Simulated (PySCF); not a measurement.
# Pu⁸⁹⁺: ionisation energy in even-tempered 18s13p5d5f4g

Aim: the ionisation energy of plutonium from differences of total energies, at each level of theory, and how far each lands from the tabulated value where there is one.

Program: PySCF 2.14.0. Level of theory: unrestricted determinants in a Gaussian basis, no spin-orbit coupling in the energies. These are calculated values, not measurements, unless marked.

## (1) Starting point

* Element: plutonium (Z = 94)
* Basis: an even-tempered Gaussian basis (18 s from 78 bohr⁻², ratio 2.2; 13 p from 100 bohr⁻², ratio 2.2; 5 d from 370 bohr⁻², ratio 2.4; 5 f from 560 bohr⁻², ratio 2.4; 4 g from 840 bohr⁻², ratio 2.4)
* Hamiltonian: scalar relativity by spin-free X2C-1e
* State 1: Pu⁸⁹⁺: [He] 2s2 2p1, 2P determinant
* Needed too, but not shown: Pu⁸⁸⁺ [He] 2s2 2p2 (3P)
* Methods: UHF, LDA, PBE, PBE0, r2SCAN, TPSS, PBEsol, MP2
* Core shells frozen in the correlated runs: all electrons: nothing (for Pu⁸⁹⁺)

The outer shells:

Pu89+ [He] 2s2 2p1
```
[He] core
2s [↑↓]
2p [↑ ][  ][  ]
```

The runs were made by one driver on top of PySCF. The scripts below sum up each run's settings (the driver also hands on starting orbitals that pick excited configurations, and frozen orbitals as a list rather than a count), and the logs come from the driver's own runs. The driver starts from symmetry-adapted Hartree-Fock orbitals, holds the occupation by maximum overlap and uses a logarithmic radial grid for functionals, so a plain start would take other cycles.

The integrals over 153 functions and the set-up took 1.3 s of CPU time.

## (2) Pu⁸⁹⁺, method by method

Level: UHF.

Input file input.py:

```python
from pyscf import gto, scf, dft, mp, cc
mol = gto.M(atom="Pu 0 0 0", charge=89, spin=1, symmetry="D2h",
            basis=gto.etbs([(0, 18, 78, 2.2), (1, 13, 100, 2.2), (2, 5, 370, 2.4), (3, 5, 560, 2.4), (4, 4, 840, 2.4)]),
            nucmod="G")
mf = scf.UHF(mol).sfx2c1e()
mf.irrep_nelec = {'Ag': (2, 2), 'B2u': (1, 0)}
mf.kernel()
```

Level: LDA.

input.py, as changed from the run before:

```diff
@@ -4,3 +4,3 @@
             nucmod="G")
-mf = scf.UHF(mol).sfx2c1e()
+mf = dft.UKS(mol, xc="LDA,VWN").sfx2c1e()
 mf.irrep_nelec = {'Ag': (2, 2), 'B2u': (1, 0)}
```

Level: PBE.

input.py, as changed from the run before:

```diff
@@ -4,3 +4,3 @@
             nucmod="G")
-mf = dft.UKS(mol, xc="LDA,VWN").sfx2c1e()
+mf = dft.UKS(mol, xc="PBE").sfx2c1e()
 mf.irrep_nelec = {'Ag': (2, 2), 'B2u': (1, 0)}
```

Level: PBE0.

input.py, as changed from the run before:

```diff
@@ -4,3 +4,3 @@
             nucmod="G")
-mf = dft.UKS(mol, xc="PBE").sfx2c1e()
+mf = dft.UKS(mol, xc="PBE0").sfx2c1e()
 mf.irrep_nelec = {'Ag': (2, 2), 'B2u': (1, 0)}
```

Level: r2SCAN.

input.py, as changed from the run before:

```diff
@@ -4,3 +4,3 @@
             nucmod="G")
-mf = dft.UKS(mol, xc="PBE0").sfx2c1e()
+mf = dft.UKS(mol, xc="R2SCAN").sfx2c1e()
 mf.irrep_nelec = {'Ag': (2, 2), 'B2u': (1, 0)}
```

Level: TPSS.

input.py, as changed from the run before:

```diff
@@ -4,3 +4,3 @@
             nucmod="G")
-mf = dft.UKS(mol, xc="R2SCAN").sfx2c1e()
+mf = dft.UKS(mol, xc="TPSS").sfx2c1e()
 mf.irrep_nelec = {'Ag': (2, 2), 'B2u': (1, 0)}
```

Level: PBEsol.

input.py, as changed from the run before:

```diff
@@ -4,3 +4,3 @@
             nucmod="G")
-mf = dft.UKS(mol, xc="TPSS").sfx2c1e()
+mf = dft.UKS(mol, xc="PBEsol").sfx2c1e()
 mf.irrep_nelec = {'Ag': (2, 2), 'B2u': (1, 0)}
```

Level: MP2 (all electrons).

input.py, as changed from the run before:

```diff
@@ -4,4 +4,5 @@
             nucmod="G")
-mf = dft.UKS(mol, xc="PBEsol").sfx2c1e()
+mf = scf.UHF(mol).sfx2c1e()
 mf.irrep_nelec = {'Ag': (2, 2), 'B2u': (1, 0)}
 mf.kernel()
+mp.UMP2(mf, frozen=[[145, 146, 147, 148, 149, 150, 151, 152], [145, 146, 147, 148, 149, 150, 151, 152]]).kernel()
```

Q: Predict the outcome of this session.

As calculated:

| quantity | value |
| --- | --- |
| ionisation energy, Pu⁸⁸⁺ | UHF 29691.2, MP2 (all electrons) 29691.7 eV; reference 32800 ± 300 |

In words: The methods span 18.061 eV, from LDA (29679.1) to r2SCAN (29697.1). The reference is uncertain or not like for like (spin-orbit coupling or other relativistic terms), so no ranking of close methods is drawn. All values hold for this basis alone; no basis-set limit was taken.
